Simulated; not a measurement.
# Al2O3: a test of stability by relaxation and further scans, part 2 of 3

The task, for Al2O3: disturb the structure and relax it again and break the symmetry and see whether a relaxation comes back.

DFT r2SCAN, scalar-relativistic, plane waves, PAW.

## (5) Relaxing from there

input.yaml

```yaml
crystal:
  lattice:
    - [2.9858669042, 0.0, 0.0]
    - [-1.4929334521, 2.5858365914, 0.0]
    - [0.0, 0.0, 7.600196801]
  atoms:
    - { symbol: Al, position: [0.0367846341, 0.0260692872, 0.277166428] }
    - { symbol: Al, position: [-0.0067342984, -0.0087049335, 0.715251845] }
    - { symbol: O, position: [0.3431912132, 0.668535099, 0.2088088767] }
    - { symbol: O, position: [0.6633549955, 0.3153130314, 0.7980504489] }
    - { symbol: O, position: [-0.0365965444, -0.0012124842, 0.5007224014] }
basis:
  ecutwfc: 500
kpoints:
  mp_grid: { grid: [12, 12, 4] }
hamiltonian:
  xc: r2scan
scf:
  occupations: { method: gaussian, width: 0.05 }
output:
  forces: true
  stress: true
  eigenvalues: true
relax:
  adjacent_minimum: "off"
  f_tol: 0.01
  max_steps: 80
  cell: { stress_tol: 0.1 }
```

Command:

```bash
dft run input.yaml --threads 1 --pin off --max-ram 2560MiB --backend cpu --events-out ev --progress --plain --runs-dir out
```

Standard output:

```text
Warning: RAYON_NUM_THREADS=1 ignored (pool sized by the plan → 1); use --threads N
Engine: dft, aarch64-unknown-linux-gnu
Pseudopotentials: kind: paw
Pseudopotential: Al, paw, valence charge 3, recommended cutoff 500 eV (meta_gga), Al.paw
Pseudopotential: O, paw, valence charge 6, recommended cutoff 500 eV (meta_gga), O.paw
Functional definition: r2SCAN
  parameter k0 = 0.174
  parameter k1 = 0.065
  parameter a1 = 4.9479
  exchange = r2scan_x(k0 = k0, k1 = k1, a1 = a1)
  correlation = r2scan_c
Crystal: 5 atoms, lattice volume = 58.681 Å³
Basis set: ecut = 500 eV, 1515 PW (Γ), exchange–correlation on 96×96×240 points (64 copies of the dense FFT grid, shifted against one another)
Bands: 17, of which v1, the nominal top of the filled ones, is band 12 counted from 1 (11 counted from 0)
Symmetry: 1 space group operations
Space group: P1 (ITA 1), of the structure as read, at distance tolerance 3.9e-5 Å
k-points: 292 of 576 (time reversal used)
Non-local potential: Al, projectors of the file, l = 0: 2, l = 1: 2, l = 2: 1
Non-local potential: O, projectors of the file, l = 0: 2, l = 1: 2, l = 2: 1
PAW form: soft (Blöchl's): semilocal exchange-correlation on the pseudo side does not see the compensation charge
PAW frozen core: Al, regenerated for the run's functional (the file was generated under x = pbe(κ = 0.804, μ = 0.2195149727645171), c = pbe(β = 0.06672455060314922))
PAW frozen core: O, regenerated for the run's functional (the file was generated under x = pbe(κ = 0.804, μ = 0.2195149727645171), c = pbe(β = 0.06672455060314922))
PAW one-centre angular grid: Al, 302 points (default); XC on 160 Gauss nodes
PAW one-centre angular grid: O, 302 points (default); XC on 160 Gauss nodes
Initial density: superposition of atomic densities (neutral atoms: chi_scale 0, normalization atom), corrected by the library's trained network
Initial wavefunctions: pseudopotential atomic-orbital guess
Functional: x = r2scan, c = r2scan; τ floored in thin density (d = 2e-4 eV/Å³)
SCF iter   1: F=—  HF=-2793.594729 eV  |F-HF|=—  |Δ(HF+E_count)|=         —  Δρ=6.86e-3  dr2=3.46e-2  dr2_τ=3.08e-1  ethr=1.77e-3  ⟨swp⟩=6.0  Hψ=29737  notcnv=0
preconditioner: auto → none  [insulator: Δε(μ)=3.300 eV  Ē_g=16.515 eV  σ=0.050 eV  W_gap=1.00  n_scr=4 (ndim 8)  ℏωp=23.7 eV  f_vac=0.058  D(μ)=0.00/eV (n_scr^D=0)  ε∞_Penn≈3.1]
SCF iter   2: F=—  HF=-2793.738244 eV  |F-HF|=—  |Δ(HF+E_count)|=   1.44e-1  Δρ=5.31e-3  dr2=7.73e-3  dr2_τ=1.60e-3  ethr=1.44e-4  ⟨swp⟩=3.0  Hψ=12595  notcnv=0  defer=292
SCF iter   3: F=—  HF=-2793.737110 eV  |F-HF|=—  |Δ(HF+E_count)|=   1.13e-3  Δρ=2.16e-3  dr2=1.75e-3  dr2_τ=2.51e-4  ethr=3.22e-5  ⟨swp⟩=2.0  Hψ=8700  notcnv=0  defer=292
SCF iter   4: F=—  HF=-2793.736780 eV  |F-HF|=—  |Δ(HF+E_count)|=   3.29e-4  Δρ=6.41e-4  dr2=2.26e-4  dr2_τ=4.73e-5  ethr=7.28e-6  ⟨swp⟩=2.2  Hψ=7329  notcnv=0  defer=292
SCF iter   5: F=—  HF=-2793.736731 eV  |F-HF|=—  |Δ(HF+E_count)|=   4.89e-5  Δρ=1.32e-4  dr2=7.22e-6  dr2_τ=6.28e-7  ethr=9.41e-7  ⟨swp⟩=2.5  Hψ=10003  notcnv=0  defer=292
SCF iter   6: F=—  HF=-2793.736730 eV  |F-HF|=—  |Δ(HF+E_count)|=   1.00e-6  Δρ=6.18e-5  dr2=2.49e-6  dr2_τ=1.25e-7  ethr=3.01e-8  ⟨swp⟩=2.1  Hψ=7942  notcnv=0  defer=292
SCF iter   7: F=—  HF=-2793.736730 eV  |F-HF|=—  |Δ(HF+E_count)|=   2.70e-7  Δρ=2.43e-5  dr2=3.42e-7  dr2_τ=1.26e-8  ethr=1.04e-8  ⟨swp⟩=2.8  Hψ=7739  notcnv=0  defer=292
SCF iter   8: F=-2793.736730 eV  HF=-2793.736730 eV  |F-HF|=6.36e-9  |Δ(HF+E_count)|=   6.62e-9  Δρ=5.94e-6  dr2=1.77e-8  dr2_τ=1.22e-9  ethr=4.17e-10  ⟨swp⟩=9.0  Hψ=21825  notcnv=0
SCF 1 converged in 8 iterations: F = -2793.736730 eV  dr2 = 1.77e-8
relax step   1: F+E_penalty+E_count = -2793.73673015 eV  Δ(F+E_penalty+E_count) = +0.000e0 eV  max|allowed force component| = 1.939e0 eV/Å  Δτ_max = 0.0000 Å  P = +0.516 GPa  Ω = 58.681 Å³  (8 SCF iters, dr2 threshold 1.00e-7 eV, accepted)
Crystal: 5 atoms, lattice volume = 58.392 Å³
Initial density: handed on by an earlier stage of this run
Initial wavefunctions: those handed on with the density
iter 1 solved again at ethr=2.07e-5 eV; its pass at ethr=3.10e-3 eV (dr2=4.96e-3 eV) is discarded
SCF iter   1: F=—  HF=-2793.802134 eV  |F-HF|=—  |Δ(HF+E_count)|=         —  Δρ=2.87e-3  dr2=5.04e-3  dr2_τ=3.77e-2  ethr=2.07e-5  ⟨swp⟩=1.1  Hψ=29598  notcnv=0
preconditioner: auto → none  [insulator: Δε(μ)=3.116 eV  Ē_g=16.404 eV  σ=0.050 eV  W_gap=1.00  n_scr=4 (ndim 8)  ℏωp=23.8 eV  f_vac=0.056  D(μ)=0.00/eV (n_scr^D=0)  ε∞_Penn≈3.1]
SCF iter   2: F=—  HF=-2793.797576 eV  |F-HF|=—  |Δ(HF+E_count)|=   4.56e-3  Δρ=1.26e-3  dr2=6.36e-4  dr2_τ=5.48e-5  ethr=2.07e-5  ⟨swp⟩=2.1  Hψ=9931  notcnv=0
SCF iter   3: F=—  HF=-2793.797525 eV  |F-HF|=—  |Δ(HF+E_count)|=   5.15e-5  Δρ=4.54e-4  dr2=7.63e-5  dr2_τ=1.21e-5  ethr=2.65e-6  ⟨swp⟩=2.1  Hψ=7581  notcnv=0
SCF iter   4: F=—  HF=-2793.797530 eV  |F-HF|=—  |Δ(HF+E_count)|=   5.86e-6  Δρ=1.55e-4  dr2=5.34e-6  dr2_τ=1.02e-6  ethr=3.18e-7  ⟨swp⟩=2.2  Hψ=7416  notcnv=0
SCF iter   5: F=—  HF=-2793.797532 eV  |F-HF|=—  |Δ(HF+E_count)|=   2.09e-6  Δρ=6.32e-5  dr2=1.65e-6  dr2_τ=2.57e-7  ethr=2.23e-8  ⟨swp⟩=2.0  Hψ=8030  notcnv=0
SCF iter   6: F=-2793.797532 eV  HF=-2793.797532 eV  |F-HF|=5.34e-8  |Δ(HF+E_count)|=   1.70e-7  Δρ=1.56e-5  dr2=8.94e-8  dr2_τ=1.31e-8  ethr=2.08e-9  ⟨swp⟩=3.1  Hψ=19818  notcnv=0
SCF 2 converged in 6 iterations: F = -2793.797532 eV  dr2 = 8.94e-8
relax step   2: F+E_penalty+E_count = -2793.79753226 eV  Δ(F+E_penalty+E_count) = -6.080e-2 eV  max|allowed force component| = 1.182e0 eV/Å  Δτ_max = 0.0225 Å  P = +0.245 GPa  Ω = 58.392 Å³  energy of the carried Pulay correction = +1.106e-4 eV  (6 SCF iters, dr2 threshold 5.00e-7 eV, accepted)
Crystal: 5 atoms, lattice volume = 58.607 Å³
Basis set: ecut = 500 eV, 1517 PW (Γ), exchange–correlation on 96×96×240 points (64 copies of the dense FFT grid, shifted against one another)
iter 1 solved again at ethr=1.35e-4 eV; its pass at ethr=3.10e-3 eV (dr2=3.25e-2 eV) is discarded
SCF iter   1: F=—  HF=-2793.853723 eV  |F-HF|=—  |Δ(HF+E_count)|=         —  Δρ=7.87e-3  dr2=3.27e-2  dr2_τ=3.49e-1  ethr=1.35e-4  ⟨swp⟩=1.0  Hψ=32423  notcnv=0
preconditioner: auto → none  [insulator: Δε(μ)=3.161 eV  Ē_g=16.422 eV  σ=0.050 eV  W_gap=1.00  n_scr=4 (ndim 8)  ℏωp=23.8 eV  f_vac=0.073  D(μ)=0.00/eV (n_scr^D=0)  ε∞_Penn≈3.1]
SCF iter   2: F=—  HF=-2793.857841 eV  |F-HF|=—  |Δ(HF+E_count)|=   4.12e-3  Δρ=3.22e-3  dr2=4.58e-3  dr2_τ=4.33e-4  ethr=1.35e-4  ⟨swp⟩=2.4  Hψ=9475  notcnv=0
SCF iter   3: F=—  HF=-2793.857951 eV  |F-HF|=—  |Δ(HF+E_count)|=   1.11e-4  Δρ=1.77e-3  dr2=1.38e-3  dr2_τ=2.00e-4  ethr=1.91e-5  ⟨swp⟩=2.1  Hψ=8042  notcnv=0
SCF iter   4: F=—  HF=-2793.857700 eV  |F-HF|=—  |Δ(HF+E_count)|=   2.52e-4  Δρ=5.40e-4  dr2=7.09e-5  dr2_τ=1.07e-5  ethr=5.73e-6  ⟨swp⟩=2.1  Hψ=7610  notcnv=0
SCF iter   5: F=—  HF=-2793.857722 eV  |F-HF|=—  |Δ(HF+E_count)|=   2.19e-5  Δρ=1.94e-4  dr2=1.52e-5  dr2_τ=1.99e-6  ethr=2.95e-7  ⟨swp⟩=2.3  Hψ=8107  notcnv=0
SCF iter   6: F=—  HF=-2793.857722 eV  |F-HF|=—  |Δ(HF+E_count)|=   8.08e-7  Δρ=4.68e-5  dr2=9.04e-7  dr2_τ=2.01e-7  ethr=6.34e-8  ⟨swp⟩=2.1  Hψ=7526  notcnv=0
SCF iter   7: F=-2793.857722 eV  HF=-2793.857722 eV  |F-HF|=2.71e-9  |Δ(HF+E_count)|=   1.64e-7  Δρ=1.65e-5  dr2=5.31e-8  dr2_τ=9.80e-9  ethr=2.08e-9  ⟨swp⟩=5.5  Hψ=22553  notcnv=0
SCF 3 converged in 7 iterations: F = -2793.857722 eV  dr2 = 5.31e-8
relax step   3: F+E_penalty+E_count = -2793.85772227 eV  Δ(F+E_penalty+E_count) = -6.019e-2 eV  max|allowed force component| = 1.850e-1 eV/Å  Δτ_max = 0.0860 Å  P = +0.673 GPa  Ω = 58.607 Å³  energy of the carried Pulay correction = +2.832e-5 eV  (7 SCF iters, dr2 threshold 5.00e-7 eV, accepted)
Crystal: 5 atoms, lattice volume = 58.580 Å³
Basis set: ecut = 500 eV, 1519 PW (Γ), exchange–correlation on 96×96×240 points (64 copies of the dense FFT grid, shifted against one another)
iter 1 solved again at ethr=1.52e-5 eV; its pass at ethr=3.10e-3 eV (dr2=3.65e-3 eV) is discarded
SCF iter   1: F=—  HF=-2793.860639 eV  |F-HF|=—  |Δ(HF+E_count)|=         —  Δρ=2.64e-3  dr2=3.65e-3  dr2_τ=2.88e-2  ethr=1.52e-5  ⟨swp⟩=1.8  Hψ=31596  notcnv=0
preconditioner: auto → none  [insulator: Δε(μ)=3.102 eV  Ē_g=16.392 eV  σ=0.050 eV  W_gap=1.00  n_scr=4 (ndim 8)  ℏωp=23.8 eV  f_vac=0.057  D(μ)=0.00/eV (n_scr^D=0)  ε∞_Penn≈3.1]
SCF iter   2: F=—  HF=-2793.860292 eV  |F-HF|=—  |Δ(HF+E_count)|=   3.47e-4  Δρ=1.56e-3  dr2=8.45e-4  dr2_τ=5.93e-5  ethr=1.52e-5  ⟨swp⟩=2.1  Hψ=9219  notcnv=0
SCF iter   3: F=—  HF=-2793.860487 eV  |F-HF|=—  |Δ(HF+E_count)|=   1.95e-4  Δρ=8.86e-4  dr2=4.65e-4  dr2_τ=5.25e-5  ethr=3.52e-6  ⟨swp⟩=2.0  Hψ=7884  notcnv=0
SCF iter   4: F=—  HF=-2793.860367 eV  |F-HF|=—  |Δ(HF+E_count)|=   1.20e-4  Δρ=2.18e-4  dr2=1.44e-5  dr2_τ=2.62e-6  ethr=1.94e-6  ⟨swp⟩=2.5  Hψ=7471  notcnv=0
SCF iter   5: F=—  HF=-2793.860368 eV  |F-HF|=—  |Δ(HF+E_count)|=   1.33e-6  Δρ=7.50e-5  dr2=1.07e-6  dr2_τ=1.74e-7  ethr=5.99e-8  ⟨swp⟩=2.7  Hψ=8094  notcnv=0
SCF iter   6: F=-2793.860368 eV  HF=-2793.860368 eV  |F-HF|=4.82e-9  |Δ(HF+E_count)|=   5.64e-7  Δρ=1.04e-5  dr2=3.92e-8  dr2_τ=5.66e-9  ethr=2.08e-9  ⟨swp⟩=5.1  Hψ=21867  notcnv=0
SCF 4 converged in 6 iterations: F = -2793.860368 eV  dr2 = 3.92e-8
relax step   4: F+E_penalty+E_count = -2793.86036840 eV  Δ(F+E_penalty+E_count) = -2.646e-3 eV  max|allowed force component| = 2.048e-1 eV/Å  Δτ_max = 0.0255 Å  P = -0.317 GPa  Ω = 58.580 Å³  energy of the carried Pulay correction = +3.871e-5 eV  (6 SCF iters, dr2 threshold 5.00e-7 eV, accepted)
Crystal: 5 atoms, lattice volume = 58.650 Å³
Basis set: ecut = 500 eV, 1521 PW (Γ), exchange–correlation on 96×96×240 points (64 copies of the dense FFT grid, shifted against one another)
iter 1 solved again at ethr=2.35e-6 eV; its pass at ethr=3.10e-3 eV (dr2=5.65e-4 eV) is discarded
SCF iter   1: F=—  HF=-2793.861687 eV  |F-HF|=—  |Δ(HF+E_count)|=         —  Δρ=1.04e-3  dr2=6.16e-4  dr2_τ=3.25e-3  ethr=2.35e-6  ⟨swp⟩=2.2  Hψ=30269  notcnv=0
preconditioner: auto → none  [insulator: Δε(μ)=3.112 eV  Ē_g=16.396 eV  σ=0.050 eV  W_gap=1.00  n_scr=4 (ndim 8)  ℏωp=23.8 eV  f_vac=0.066  D(μ)=0.00/eV (n_scr^D=0)  ε∞_Penn≈3.1]
SCF iter   2: F=—  HF=-2793.861745 eV  |F-HF|=—  |Δ(HF+E_count)|=   5.81e-5  Δρ=5.91e-4  dr2=1.15e-4  dr2_τ=7.85e-6  ethr=2.35e-6  ⟨swp⟩=2.3  Hψ=9207  notcnv=0
SCF iter   3: F=—  HF=-2793.861768 eV  |F-HF|=—  |Δ(HF+E_count)|=   2.29e-5  Δρ=2.19e-4  dr2=2.50e-5  dr2_τ=3.49e-6  ethr=4.80e-7  ⟨swp⟩=2.0  Hψ=7673  notcnv=0
SCF iter   4: F=—  HF=-2793.861765 eV  |F-HF|=—  |Δ(HF+E_count)|=   2.90e-6  Δρ=1.04e-4  dr2=4.56e-6  dr2_τ=7.01e-7  ethr=1.04e-7  ⟨swp⟩=2.1  Hψ=7420  notcnv=0
SCF iter   5: F=-2793.861765 eV  HF=-2793.861764 eV  |F-HF|=7.07e-8  |Δ(HF+E_count)|=   4.47e-7  Δρ=2.94e-5  dr2=1.68e-7  dr2_τ=2.77e-8  ethr=2.08e-9  ⟨swp⟩=3.6  Hψ=22624  notcnv=0
SCF 5 converged in 5 iterations: F = -2793.861765 eV  dr2 = 1.68e-7
relax step   5: F+E_penalty+E_count = -2793.86176452 eV  Δ(F+E_penalty+E_count) = -1.396e-3 eV  max|allowed force component| = 1.054e-2 eV/Å  Δτ_max = 0.0090 Å  P = -0.090 GPa  Ω = 58.650 Å³  energy of the carried Pulay correction = +1.173e-5 eV  (5 SCF iters, dr2 threshold 5.00e-7 eV, accepted)
Crystal: 5 atoms, lattice volume = 58.641 Å³
iter 1 solved again at ethr=7.73e-8 eV; its pass at ethr=3.10e-3 eV (dr2=1.85e-5 eV) is discarded
SCF iter   1: F=—  HF=-2793.861785 eV  |F-HF|=—  |Δ(HF+E_count)|=         —  Δρ=2.02e-4  dr2=1.98e-5  dr2_τ=2.98e-4  ethr=7.73e-8  ⟨swp⟩=2.6  Hψ=28565  notcnv=0
preconditioner: auto → none  [insulator: Δε(μ)=3.141 eV  Ē_g=16.409 eV  σ=0.050 eV  W_gap=1.00  n_scr=4 (ndim 8)  ℏωp=23.8 eV  f_vac=0.064  D(μ)=0.00/eV (n_scr^D=0)  ε∞_Penn≈3.1]
SCF iter   2: F=—  HF=-2793.861785 eV  |F-HF|=—  |Δ(HF+E_count)|=   3.05e-7  Δρ=8.99e-5  dr2=2.89e-6  dr2_τ=3.53e-7  ethr=7.73e-8  ⟨swp⟩=2.0  Hψ=8270  notcnv=0
SCF iter   3: F=—  HF=-2793.861785 eV  |F-HF|=—  |Δ(HF+E_count)|=   2.59e-8  Δρ=4.05e-5  dr2=5.32e-7  dr2_τ=1.03e-7  ethr=1.21e-8  ⟨swp⟩=2.0  Hψ=7688  notcnv=0
SCF iter   4: F=—  HF=-2793.861785 eV  |F-HF|=—  |Δ(HF+E_count)|=   3.06e-8  Δρ=1.35e-5  dr2=4.21e-8  dr2_τ=7.95e-9  ethr=2.22e-9  ⟨swp⟩=2.0  Hψ=7884  notcnv=0
SCF iter   5: F=-2793.861785 eV  HF=-2793.861785 eV  |F-HF|=2.91e-9  |Δ(HF+E_count)|=   7.76e-9  Δρ=4.51e-6  dr2=7.52e-9  dr2_τ=1.10e-9  ethr=1.55e-10  ⟨swp⟩=4.0  Hψ=16014  notcnv=0
SCF 6 converged in 5 iterations: F = -2793.861785 eV  dr2 = 7.52e-9
relax step   6: F+E_penalty+E_count = -2793.86178479 eV  Δ(F+E_penalty+E_count) = -2.027e-5 eV  max|allowed force component| = 6.017e-4 eV/Å  Δτ_max = 0.0019 Å  P = +0.003 GPa  Ω = 58.641 Å³  energy of the carried Pulay correction = +1.509e-5 eV  (5 SCF iters, dr2 threshold 3.73e-8 eV, accepted)
Initial wavefunctions: pseudopotential atomic-orbital guess (no wavefunctions were taken with the density)
iter 1 solved again at ethr=8.85e-8 eV; its pass at ethr=3.10e-3 eV (dr2=2.12e-5 eV) is discarded
SCF iter   1: F=—  HF=-2793.861747 eV  |F-HF|=—  |Δ(HF+E_count)|=         —  Δρ=5.75e-5  dr2=5.49e-8  dr2_τ=8.99e-8  ethr=8.85e-8  ⟨swp⟩=3.0  Hψ=43562  notcnv=0
preconditioner: auto → none  [insulator: Δε(μ)=3.140 eV  Ē_g=16.408 eV  σ=0.050 eV  W_gap=1.00  n_scr=4 (ndim 8)  ℏωp=23.8 eV  f_vac=0.064  D(μ)=0.00/eV (n_scr^D=0)  ε∞_Penn≈3.1]
SCF iter   2: F=—  HF=-2793.861757 eV  |F-HF|=—  |Δ(HF+E_count)|=   9.32e-6  Δρ=2.87e-5  dr2=1.34e-8  dr2_τ=2.21e-7  ethr=2.29e-10  ⟨swp⟩=2.0  Hψ=8458  notcnv=0
SCF iter   3: F=—  HF=-2793.861756 eV  |F-HF|=—  |Δ(HF+E_count)|=   2.95e-7  Δρ=6.09e-6  dr2=9.69e-9  dr2_τ=6.42e-9  ethr=5.57e-11  ⟨swp⟩=2.0  Hψ=8468  notcnv=0
SCF iter   4: F=-2793.861756 eV  HF=-2793.861756 eV  |F-HF|=5.55e-11  |Δ(HF+E_count)|=   7.55e-9  Δρ=4.82e-7  dr2=4.74e-11  dr2_τ=2.47e-11  ethr=1.00e-12  ⟨swp⟩=4.0  Hψ=22918  notcnv=0
SCF 7 converged in 4 iterations: F = -2793.861756 eV  dr2 = 4.74e-11
relax step   7: F+E_penalty+E_count = -2793.86175648 eV  Δ(F+E_penalty+E_count) = +2.831e-5 eV  max|allowed force component| = 5.890e-4 eV/Å  Δτ_max = 0.0000 Å  P = +0.004 GPa  Ω = 58.641 Å³  stress off target by 1.75e-2 GPa  SCF on the basis re-selected at this cell (its energy is not comparable with the rows above)  (4 SCF iters)
basis re-selected at this cell: Δ(F+E_penalty+E_count) = +2.831e-5 eV, ΔP = +0.001 GPa vs the last step (what re-selecting the basis moved, of the pressure what is left beyond the Pulay correction that the steps carried, after the strain that the cell walked since its last selection, with what the two solves' SCF thresholds leave and, on support functions, any second-order correction that the steps lacked; it is no measure of the basis error at this ecutwfc). This SCF's stress stands 1.75e-2 GPa from its target on what of the cell is left free (relax.cell.stress_tol is 1.00e-1 GPa) and its largest allowed force component is 5.89e-4 eV/Å (relax.f_tol is 1.00e-2 eV/Å): within both
SCF converged after 4 iterations
Free energy (F): -2793.861756 eV
Harris-Foulkes:  -2793.861756 eV  (|F-HF|=5.55e-11)
Internal energy: -2793.861756 eV  (E = F + TS)
E sigma→0 (E₀):  -2793.861756 eV
Fermi energy:    6.373620 eV
--- Per-component energies (eV) ---
  E_band       = -72.654683
  E_kinetic    = 588.825010
  E_local      = -1355.876845  (includes V_loc(G=0)·N_el)
  E_nonlocal   = 161.174635
  E_hartree    = 507.693330
  E_xc         = -297.474553
  E_vxc        = -385.636948  (∫ρ·V_xc dr)
  E_paw        = -1428.748329  (= ΣΔE_a)
  E_vpaw       = -120.709174  (= ΣTr[D̂ρ^β])
  E_aug_tail   = 0.003214  (compensation charges beyond the density's cutoff)
  E_vtau       = 24.178614  (kinetic-family band-sum trace: ∫τ·v_τ [+ j·A + Jᵃ·Aᵃ] dr)
  E_ewald      = -969.242179
  E_core_change = -0.216039  (= ΣΔE_core)
  E_smearing   = -0.000000  (= −TS)
  E_closure    = -0.000000  (closes the sum)
  Σ components = -2793.861756   (vs F -2793.861756, Δ=0.00e0)
--- Forces (eV/Å), atoms counted from 1 ---
  atom   1  Al    -0.00005140     0.00032327    -0.00058897
  atom   2  Al    -0.00026916     0.00009586     0.00044813
  atom   3  O      0.00027129    -0.00018614    -0.00031327
  atom   4  O      0.00004222    -0.00018990     0.00033665
  atom   5  O      0.00000728    -0.00004336     0.00011749
  max |Σ_I F_I| component: 2.62e-7 eV/Å
--- Stress (GPa, compression-positive) ---
       -0.001913       0.000499      -0.003214
        0.000498      -0.003834      -0.002966
       -0.003223      -0.003126       0.016526
  P = ⅓ Tr σ = 0.0036 GPa (0.036 kbar)
--- Band table (eV; the first three rows and the last of 292) ---
  k-point 0: bands = ["-16.0381", "-15.8616", "-13.1406", "-1.2139", "0.1069", "0.8587", "0.8654", "0.8726", "0.8726", "2.2683", "4.8021", "4.8033", "7.9428", "10.0408", "12.9914", "16.1581", "16.5259"]
  k-point 1: bands = ["-16.0149", "-15.8875", "-13.1366", "-1.3477", "0.4416", "0.8556", "0.8622", "0.8758", "0.8759", "2.0024", "4.8019", "4.8032", "8.2390", "9.6936", "13.3362", "15.1630", "17.5999"]
  k-point 2: bands = ["-15.9711", "-15.9339", "-13.1325", "-1.4526", "0.8532", "0.8601", "0.8778", "0.8782", "0.8959", "1.5915", "4.8018", "4.8031", "8.8370", "9.0577", "14.0065", "14.2801", "18.0227"]
  k-point 291: bands = ["-15.0983", "-15.0730", "-12.6874", "-2.7863", "-2.3534", "0.2275", "0.2351", "0.2656", "1.2283", "1.2653", "2.9917", "4.2906", "10.7147", "11.2557", "14.0175", "14.3478", "16.2782"]
--- Relaxed structure (6 steps of the walk, 6 accepted, 1 SCFs on fresh bases) ---
  F+E_penalty+E_count = -2793.86175648 eV   max|allowed force component| = 5.890e-4 eV/Å   (the final SCF, on the basis selected at the relaxed cell)
  cell:  # Å, volume = 58.6414 Å³
    - [2.985353407218014, -0.0007651681696340464, 0.013583973650495247]
    - [-1.4933393586820884, 2.586655155761042, 0.000729201962230008]
    - [0.0345765154294523, 0.022106004359446457, 7.5953347192922545]
  atoms:
    - { symbol: Al, position: [0.006326516782058318, 0.003365832920982498, 0.28077122517428627] }
    - { symbol: Al, position: [-0.006328335459128509, -0.003383069982119287, 0.7192290664396048] }
    - { symbol: O, position: [0.3419157653362214, 0.6712554115575755, 0.20435390879254378] }
    - { symbol: O, position: [0.6580807560822037, 0.32873955432196034, 0.7956459250397138] }
    - { symbol: O, position: [5.297258645040742e-6, 2.2271081600655843e-5, 0.499999874553851] }
```

Wall time 6.1 min (1 thread of Arm Neoverse V2, shared host); peak memory 0.76 GiB.

Step by step:

| step | energy from step 1 (eV/cell) | largest force component (eV/Å) | pressure (GPa) | volume (Å³) |
| --- | --- | --- | --- | --- |
| 1 | 0.0000 | 1.9387 | 0.52 | 58.68 |
| 2 | -0.0608 | 1.1824 | 0.24 | 58.39 |
| 3 | -0.1210 | 0.1850 | 0.67 | 58.61 |
| 4 | -0.1236 | 0.2048 | -0.32 | 58.58 |
| 5 | -0.1250 | 0.0105 | -0.09 | 58.65 |
| 6 | -0.1251 | 0.0006 | 0.00 | 58.64 |
| 7 | -0.1250 | 0.0006 | 0.00 | 58.64 |

Step 1 is the start. Step 7 repeats the geometry before it on a plane-wave basis chosen anew for that cell, so its energy need not be comparable with the rows above.

|  | before | after | change |
| --- | --- | --- | --- |
| a (Å) | 2.986 | 2.985 | 0.0 % |
| b (Å) | 2.986 | 2.987 | 0.0 % |
| c (Å) | 7.600 | 7.595 | -0.1 % |
| α (°) | 90.00 | 89.97 | 0.0 % |
| β (°) | 90.00 | 89.48 | -0.6 % |
| γ (°) | 120.00 | 120.01 | 0.0 % |
| volume (Å³/atom) | 11.74 | 11.73 | -0.1 % |
| shortest distance (Å) | 1.634 | 1.665 | +1.9 % |
| space group (0.01 Å) | P1 | C2/m | changed |

[end of part 2 of 3]
